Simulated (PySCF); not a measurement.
# Solver options tried on CI

The same problem is solved with other solver options, one edit a run.

The runs use PySCF 2.14.0; each script names its method and basis.

7 further runs of the same task are left out: 1 for a known fault of the program, 6 that didn't finish.

**1. Where the work starts**

CI: 2 atoms, charge 0, spin multiplicity 2.

Bond lengths: C1–I2 1.818 Å.

**2. Base script**

Contents of input.py:

```python
from pyscf import gto, scf, mp

mol = gto.M(
    atom='C 0 0 0; I 0 0 1.818',
    basis='lanl2dz',
    ecp={'I': 'lanl2dz'},
    charge=0,
    spin=1,
    verbose=4,
)
mf = scf.UHF(mol)
mf.kernel()
mp.MP2(mf, frozen=1).kernel()
mf.dip_moment()
print('orbital energies (hartree):', [e[max(0, n-3):n+3].round(4) for e, n in zip(mf.mo_energy, mol.nelec)])
```

Command:

```bash
$ OMP_NUM_THREADS=1 python input.py
```

The log of this run is left out.

It gives: E(SCF) = -48.810493 Eh, 11 cycles, E(MP2) − E(SCF) = -0.07789 Eh, ⟨S²⟩ = 0.760, μ = 2.15 D (of the SCF density).

The bond length is a typed value, not an optimised one.

**3. DIIS space 12**

Edit 1 changes DIIS space: default → 12.

Edit input.py of step 2 so:

```diff
@@ -11,2 +11,3 @@
 mf = scf.UHF(mol)
+mf.diis_space = 12
 mf.kernel()
```

Command:

```bash
$ OMP_NUM_THREADS=1 python input.py
```

Log:

```text
PySCF version 2.14.0

[INPUT] verbose = 4
[INPUT] num. atoms = 2
[INPUT] num. electrons = 13
[INPUT] charge = 0
[INPUT] spin (= nelec alpha-beta = 2S) = 1
[INPUT] symmetry False subgroup None
[INPUT] Mole.unit = angstrom
[INPUT] Symbol           X                Y                Z      unit          X                Y                Z       unit  Magmom
[INPUT]  1 C      0.000000000000   0.000000000000   0.000000000000 AA    0.000000000000   0.000000000000   0.000000000000 Bohr   0.0
[INPUT]  2 I      0.000000000000   0.000000000000   1.818000000000 AA    0.000000000000   0.000000000000   3.435522094459 Bohr   0.0

nuclear repulsion = 12.2252160938614
number of shells = 9
number of NR pGTOs = 37
number of NR cGTOs = 17
basis = lanl2dz
ecp = {'I': 'lanl2dz'}

******** <class 'pyscf.scf.uhf.UHF'> ********
method = UHF
initial guess = minao
damping factor = 0
level_shift factor = 0
DIIS = <class 'pyscf.scf.diis.CDIIS'>
diis_start_cycle = 1
diis_space = 12
diis_damp = 0
SCF conv_tol = 1e-09
SCF conv_tol_grad = None
SCF max_cycles = 50
direct_scf = True
direct_scf_tol = 1e-13
number electrons alpha = 7  beta = 6
Set gradient conv threshold to 3.16228e-05
init E= -45.3710762917406

[... the frontier-level lines of each cycle are left out ...]

cycle= 1 E= -48.7095357937925  delta_E= -3.34  |g|= 0.311  |ddm|= 2.53
cycle= 2 E= -48.7846356512021  delta_E= -0.0751  |g|= 0.158  |ddm|= 0.653
cycle= 3 E= -48.8043570634029  delta_E= -0.0197  |g|= 0.0491  |ddm|= 0.306
cycle= 4 E= -48.8090791591198  delta_E= -0.00472  |g|= 0.022  |ddm|= 0.0966
cycle= 5 E= -48.8104188388666  delta_E= -0.00134  |g|= 0.0048  |ddm|= 0.0968
cycle= 6 E= -48.8104763593707  delta_E= -5.75e-05  |g|= 0.00184  |ddm|= 0.0172
cycle= 7 E= -48.8104888415208  delta_E= -1.25e-05  |g|= 0.000833  |ddm|= 0.00788
cycle= 8 E= -48.8104926124123  delta_E= -3.77e-06  |g|= 0.000227  |ddm|= 0.00604
cycle= 9 E= -48.8104928683514  delta_E= -2.56e-07  |g|= 4.07e-05  |ddm|= 0.00206
cycle= 10 E= -48.8104928727915  delta_E= -4.44e-09  |g|= 1.1e-05  |ddm|= 0.000236
cycle= 11 E= -48.8104928731033  delta_E= -3.12e-10  |g|= 4.21e-06  |ddm|= 4.49e-05
Extra cycle  E= -48.8104928731473  delta_E= -4.4e-11  |g|= 2.64e-06  |ddm|= 9.12e-06
converged SCF energy = -48.8104928731473  <S^2> = 0.75973394  2S+1 = 2.0097104

******** <class 'pyscf.mp.ump2.UMP2'> ********
nocc = (np.int64(6), np.int64(5)), nmo = (16, 16)
frozen orbitals 1
E(UMP2) = -48.8883803738147  E_corr = -0.0778875006673957
E(SCS-UMP2) = -48.8878836339275  E_corr = -0.0773907607801989
E_corr(same-spin) = -0.0185472000238569
E_corr(oppo-spin) = -0.0593403006435389
Dipole moment(X, Y, Z, Debye):  0.00000,  0.00000,  2.15462
orbital energies (hartree): [array([-0.4449, -0.4378, -0.3398,  0.0283,  0.1525,  0.4457]), array([-0.4439, -0.4298, -0.3961,  0.0585,  0.1015,  0.1701])]
```

It took 1.4 s on 1 thread of Arm Neoverse N1, shared host.

This run: E(SCF) = -48.810493 Eh (no change), 11 cycles, E(MP2) − E(SCF) = -0.07789 Eh, ⟨S²⟩ = 0.760, μ = 2.15 D (of the SCF density).

**4. Damping 0.95**

Edit 2 changes damping: none → 0.95.

Edit input.py of step 2 so:

```diff
@@ -11,2 +11,4 @@
 mf = scf.UHF(mol)
+mf.damp = 0.95
+mf.diis_start_cycle = 8
 mf.kernel()
```

Command:

```bash
$ OMP_NUM_THREADS=1 python input.py
```

Log:

```text
[... 23 set-up lines left out, the same as in an earlier log ...]
damping factor = 0.95
[... 2 set-up lines left out, the same as in an earlier log ...]
diis_start_cycle = 8
diis_space = 8
[... 8 set-up lines left out, the same as in an earlier log ...]
init E= -45.3710762917406

[... the frontier-level lines of each cycle are left out ...]

cycle= 1 E= -48.7095357937925  delta_E= -3.34  |g|= 0.311  |ddm|= 2.53
cycle= 2 E= -48.726741323233  delta_E= -0.0172  |g|= 0.284  |ddm|= 0.0484
cycle= 3 E= -48.7394913185349  delta_E= -0.0127  |g|= 0.261  |ddm|= 0.0415
cycle= 4 E= -48.7492593176668  delta_E= -0.00977  |g|= 0.243  |ddm|= 0.0362
cycle= 5 E= -48.7569576203222  delta_E= -0.0077  |g|= 0.227  |ddm|= 0.0321
cycle= 6 E= -48.7631717565486  delta_E= -0.00621  |g|= 0.213  |ddm|= 0.0287
cycle= 7 E= -48.7682901943851  delta_E= -0.00512  |g|= 0.201  |ddm|= 0.026
cycle= 8 E= -48.8018252672914  delta_E= -0.0335  |g|= 0.0729  |ddm|= 0.367
cycle= 9 E= -48.8078576787744  delta_E= -0.00603  |g|= 0.0359  |ddm|= 0.172
cycle= 10 E= -48.8095897744178  delta_E= -0.00173  |g|= 0.0192  |ddm|= 0.055
cycle= 11 E= -48.8104506805864  delta_E= -0.000861  |g|= 0.00363  |ddm|= 0.0801
cycle= 12 E= -48.8104821622937  delta_E= -3.15e-05  |g|= 0.00144  |ddm|= 0.0122
cycle= 13 E= -48.8104904166341  delta_E= -8.25e-06  |g|= 0.000655  |ddm|= 0.00663
cycle= 14 E= -48.8104927340686  delta_E= -2.32e-06  |g|= 0.00017  |ddm|= 0.00504
cycle= 15 E= -48.8104928700244  delta_E= -1.36e-07  |g|= 3.74e-05  |ddm|= 0.00156
cycle= 16 E= -48.8104928729137  delta_E= -2.89e-09  |g|= 9.24e-06  |ddm|= 0.000149
cycle= 17 E= -48.8104928731378  delta_E= -2.24e-10  |g|= 3.22e-06  |ddm|= 4.04e-05
Extra cycle  E= -48.8104928731629  delta_E= -2.51e-11  |g|= 1.99e-06  |ddm|= 7.25e-06
converged SCF energy = -48.8104928731629  <S^2> = 0.75973355  2S+1 = 2.00971

******** <class 'pyscf.mp.ump2.UMP2'> ********
nocc = (np.int64(6), np.int64(5)), nmo = (16, 16)
frozen orbitals 1
E(UMP2) = -48.8883803886319  E_corr = -0.0778875154689742
E(SCS-UMP2) = -48.8878836488034  E_corr = -0.0773907756405106
E_corr(same-spin) = -0.0185472033718367
E_corr(oppo-spin) = -0.0593403120971375
Dipole moment(X, Y, Z, Debye):  0.00000,  0.00000,  2.15462
orbital energies (hartree): [array([-0.4449, -0.4378, -0.3398,  0.0283,  0.1525,  0.4457]), array([-0.4439, -0.4298, -0.3961,  0.0585,  0.1015,  0.1701])]
```

It took 1.4 s on 1 thread of Arm Neoverse N1, shared host.

Outcome: E(SCF) = -48.810493 Eh (no change), 17 cycles, E(MP2) − E(SCF) = -0.07789 Eh, ⟨S²⟩ = 0.760, μ = 2.15 D (of the SCF density).

The script also starts DIIS later, which adds to the count of cycles.

**5. Initial guess huckel**

Edit 3 changes initial guess: minao → huckel.

Edit input.py of step 2 so:

```diff
@@ -11,2 +11,3 @@
 mf = scf.UHF(mol)
+mf.init_guess = 'huckel'
 mf.kernel()
```

Command:

```bash
$ OMP_NUM_THREADS=1 python input.py
```

Log:

```text
[... 22 set-up lines left out, the same as in an earlier log ...]
initial guess = huckel
[... 13 set-up lines left out, the same as in an earlier log ...]
Initial guess from on-the-fly Huckel, doi:10.1021/acs.jctc.8b01089.
Spherically averaged atomic HF for {'C', 'I'}
[... 1 set-up line left out, the same as in an earlier log ...]
******** <class 'pyscf.scf.atom_hf.AtomSphAverageRHF'> ********
method = AtomSphAverageRHF
[... 12 set-up lines left out, the same as in an earlier log ...]
atom = C
[... 1 set-up line left out, the same as in an earlier log ...]
Initial guess from minao.
init E= -37.2821626478915
cycle= 1 E= -37.3284783604887  delta_E= -0.0463  |g|=    0  |ddm|= 0.51
cycle= 2 E= -37.3343766081292  delta_E= -0.0059  |g|=    0  |ddm|= 0.213
cycle= 3 E= -37.3352933369113  delta_E= -0.000917  |g|=    0  |ddm|= 0.0549
cycle= 4 E= -37.3353025576604  delta_E= -9.22e-06  |g|=    0  |ddm|= 0.00869
cycle= 5 E= -37.3353025578086  delta_E= -1.48e-10  |g|=    0  |ddm|= 4.11e-05
Extra cycle  E= -37.3353025578164  delta_E= -7.79e-12  |g|=    0  |ddm|= 8.11e-06
Atomic HF for atom  C  converged. SCF energy = -37.3353025578164

******** <class 'pyscf.scf.atom_hf.AtomSphAverageRHF'> ********
method = AtomSphAverageRHF
initial guess = minao
damping factor = 0
level_shift factor = 0
DIIS = <class 'pyscf.scf.diis.CDIIS'>
diis_start_cycle = 1
diis_space = 8
diis_damp = 0
SCF conv_tol = 1e-09
SCF conv_tol_grad = None
SCF max_cycles = 50
direct_scf = True
direct_scf_tol = 1e-13
atom = I
Set gradient conv threshold to 3.16228e-05
Initial guess from minao.
init E= -7.71908173040069
cycle= 1 E= -11.007694196837  delta_E= -3.29  |g|=    0  |ddm|= 3.21
cycle= 2 E= -11.0125499341918  delta_E= -0.00486  |g|=    0  |ddm|= 0.113
cycle= 3 E= -11.0125582524971  delta_E= -8.32e-06  |g|=    0  |ddm|= 0.00399
cycle= 4 E= -11.0125582608768  delta_E= -8.38e-09  |g|=    0  |ddm|= 0.000251
cycle= 5 E= -11.0125582608768  delta_E= -5.33e-15  |g|=    0  |ddm|= 6.21e-08
Extra cycle  E= -11.0125582608768  delta_E= -1.78e-15  |g|=    0  |ddm|= 7.04e-08
Atomic HF for atom  I  converged. SCF energy = -11.0125582608768

[... the frontier-level lines of each cycle are left out ...]

init E= -48.6086406607127
cycle= 1 E= -48.7853271458979  delta_E= -0.177  |g|= 0.184  |ddm|= 0.778
cycle= 2 E= -48.8044586567454  delta_E= -0.0191  |g|= 0.0857  |ddm|= 0.487
cycle= 3 E= -48.8102674840098  delta_E= -0.00581  |g|= 0.0107  |ddm|= 0.126
cycle= 4 E= -48.810444599274  delta_E= -0.000177  |g|= 0.00353  |ddm|= 0.0332
cycle= 5 E= -48.8104818685719  delta_E= -3.73e-05  |g|= 0.00143  |ddm|= 0.0118
cycle= 6 E= -48.8104910236561  delta_E= -9.16e-06  |g|= 0.000564  |ddm|= 0.00726
cycle= 7 E= -48.8104928067605  delta_E= -1.78e-06  |g|= 0.000125  |ddm|= 0.00446
cycle= 8 E= -48.8104928709219  delta_E= -6.42e-08  |g|= 2.61e-05  |ddm|= 0.000948
cycle= 9 E= -48.8104928726966  delta_E= -1.77e-09  |g|= 1.02e-05  |ddm|= 0.000123
cycle= 10 E= -48.8104928731177  delta_E= -4.21e-10  |g|= 3.58e-06  |ddm|= 4.96e-05
Extra cycle  E= -48.8104928731511  delta_E= -3.34e-11  |g|= 2.41e-06  |ddm|= 9.72e-06
converged SCF energy = -48.8104928731511  <S^2> = 0.75973347  2S+1 = 2.0097099

******** <class 'pyscf.mp.ump2.UMP2'> ********
nocc = (np.int64(6), np.int64(5)), nmo = (16, 16)
frozen orbitals 1
E(UMP2) = -48.8883806371891  E_corr = -0.0778877640379161
E(SCS-UMP2) = -48.8878838732022  E_corr = -0.0773910000511076
E_corr(same-spin) = -0.0185472886089135
E_corr(oppo-spin) = -0.0593404754290026
Dipole moment(X, Y, Z, Debye):  0.00000, -0.00000,  2.15463
orbital energies (hartree): [array([-0.4449, -0.4378, -0.3398,  0.0283,  0.1525,  0.4457]), array([-0.4439, -0.4298, -0.3961,  0.0585,  0.1015,  0.1701])]
```

It took 1.4 s on 1 thread of Arm Neoverse N1, shared host.

Outcome: E(SCF) = -48.810493 Eh (no change), 10 cycles, E(MP2) − E(SCF) = -0.07789 Eh, ⟨S²⟩ = 0.760, μ = 2.15 D (of the SCF density).

**6. Level shift 0.5 hartree**

Edit 4 changes level shift: none → 0.5 hartree.

Edit input.py of step 2 so:

```diff
@@ -11,2 +11,3 @@
 mf = scf.UHF(mol)
+mf.level_shift = 0.5
 mf.kernel()
```

Command:

```bash
$ OMP_NUM_THREADS=1 python input.py
```

Log:

```text
[... 24 set-up lines left out, the same as in an earlier log ...]
level_shift factor = 0.5
[... 11 set-up lines left out, the same as in an earlier log ...]
init E= -45.3710762917406

[... the frontier-level lines of each cycle are left out ...]

cycle= 1 E= -48.7285460164894  delta_E= -3.36  |g|= 0.467  |ddm|= 2.22
cycle= 2 E= -48.7967809031957  delta_E= -0.0682  |g|= 0.0936  |ddm|= 0.341
cycle= 3 E= -48.8053521651583  delta_E= -0.00857  |g|= 0.0478  |ddm|= 0.134
cycle= 4 E= -48.808592458486  delta_E= -0.00324  |g|= 0.026  |ddm|= 0.0799
cycle= 5 E= -48.8098223852615  delta_E= -0.00123  |g|= 0.0142  |ddm|= 0.0491
cycle= 6 E= -48.8103010986255  delta_E= -0.000479  |g|= 0.00707  |ddm|= 0.0361
cycle= 7 E= -48.8104261084064  delta_E= -0.000125  |g|= 0.00401  |ddm|= 0.0177
cycle= 8 E= -48.8104715305869  delta_E= -4.54e-05  |g|= 0.00225  |ddm|= 0.0107
cycle= 9 E= -48.8104861059006  delta_E= -1.46e-05  |g|= 0.00127  |ddm|= 0.00607
cycle= 10 E= -48.8104908248554  delta_E= -4.72e-06  |g|= 0.000699  |ddm|= 0.0036
cycle= 11 E= -48.8104922292639  delta_E= -1.4e-06  |g|= 0.000382  |ddm|= 0.00187
cycle= 12 E= -48.8104926596992  delta_E= -4.3e-07  |g|= 0.000209  |ddm|= 0.000951
cycle= 13 E= -48.8104928064794  delta_E= -1.47e-07  |g|= 0.000111  |ddm|= 0.000542
cycle= 14 E= -48.8104928511526  delta_E= -4.47e-08  |g|= 6.19e-05  |ddm|= 0.0003
cycle= 15 E= -48.8104928657381  delta_E= -1.46e-08  |g|= 3.5e-05  |ddm|= 0.000176
cycle= 16 E= -48.8104928707666  delta_E= -5.03e-09  |g|= 2e-05  |ddm|= 0.000104
cycle= 17 E= -48.8104928724937  delta_E= -1.73e-09  |g|= 1.09e-05  |ddm|= 6.3e-05
cycle= 18 E= -48.8104928729801  delta_E= -4.86e-10  |g|= 6.14e-06  |ddm|= 3.31e-05
Extra cycle  E= -48.8104928730883  delta_E= -1.08e-10  |g|= 3.68e-06  |ddm|= 1.56e-05
converged SCF energy = -48.8104928730883  <S^2> = 0.75972838  2S+1 = 2.0097048

******** <class 'pyscf.mp.ump2.UMP2'> ********
nocc = (np.int64(6), np.int64(5)), nmo = (16, 16)
frozen orbitals 1
E(UMP2) = -48.8883803127243  E_corr = -0.0778874396360906
E(SCS-UMP2) = -48.8878836130705  E_corr = -0.0773907399822977
E_corr(same-spin) = -0.0185471395165512
E_corr(oppo-spin) = -0.0593403001195394
Dipole moment(X, Y, Z, Debye): -0.00000, -0.00000,  2.15461
orbital energies (hartree): [array([-0.4449, -0.4378, -0.3398,  0.0283,  0.1525,  0.4457]), array([-0.4439, -0.4298, -0.3961,  0.0585,  0.1015,  0.1701])]
```

It took 1.4 s on 1 thread of Arm Neoverse N1, shared host.

Outcome: E(SCF) = -48.810493 Eh (no change), 18 cycles, E(MP2) − E(SCF) = -0.07789 Eh, ⟨S²⟩ = 0.760, μ = 2.15 D (of the SCF density).

**7. All runs together**

```
                    run  E(SCF) (hartree)  from base (eV)  cycles  gap, α spin (eV)  SCF dipole (D)                           after the SCF
                   base        -48.810493               0      11             10.02            2.15  MP2 correlation -2.119 eV, core frozen
          DIIS space 12        -48.810493          0.0000      11             10.02            2.15  MP2 correlation -2.119 eV, core frozen
           damping 0.95        -48.810493          0.0000      17             10.02            2.15  MP2 correlation -2.119 eV, core frozen
   initial guess huckel        -48.810493          0.0000      10             10.02            2.15  MP2 correlation -2.119 eV, core frozen
level shift 0.5 hartree        -48.810493          0.0000      18             10.02            2.15  MP2 correlation -2.119 eV, core frozen
```

Wall time on 1 thread of Arm Neoverse N1, shared host, start-up included: base 1.4 s; DIIS space 12 1.4 s; damping 0.95 1.4 s; initial guess huckel 1.4 s; level shift 0.5 hartree 1.4 s.

Distance from each run's final energy (log10 hartree) by cycle:

```
                    run  cycle 1  cycle 2  cycle 3  cycle 5  cycle 8  cycle 12
                   base     -1.0     -1.6     -2.2     -4.1     -6.6      done
          DIIS space 12     -1.0     -1.6     -2.2     -4.1     -6.6      done
           damping 0.95     -1.0     -1.1     -1.1     -1.3     -2.1      -5.0
   initial guess huckel     -1.6     -2.2     -3.6     -5.0     -8.7      done
level shift 0.5 hartree     -1.1     -1.9     -2.3     -3.2     -4.7      -6.7
```

In words: With DIIS space 12 or damping 0.95 or initial guess huckel or level shift 0.5 hartree the SCF ends at the base energy. The base needs 11 cycles and the run with level shift 0.5 hartree needs 18.
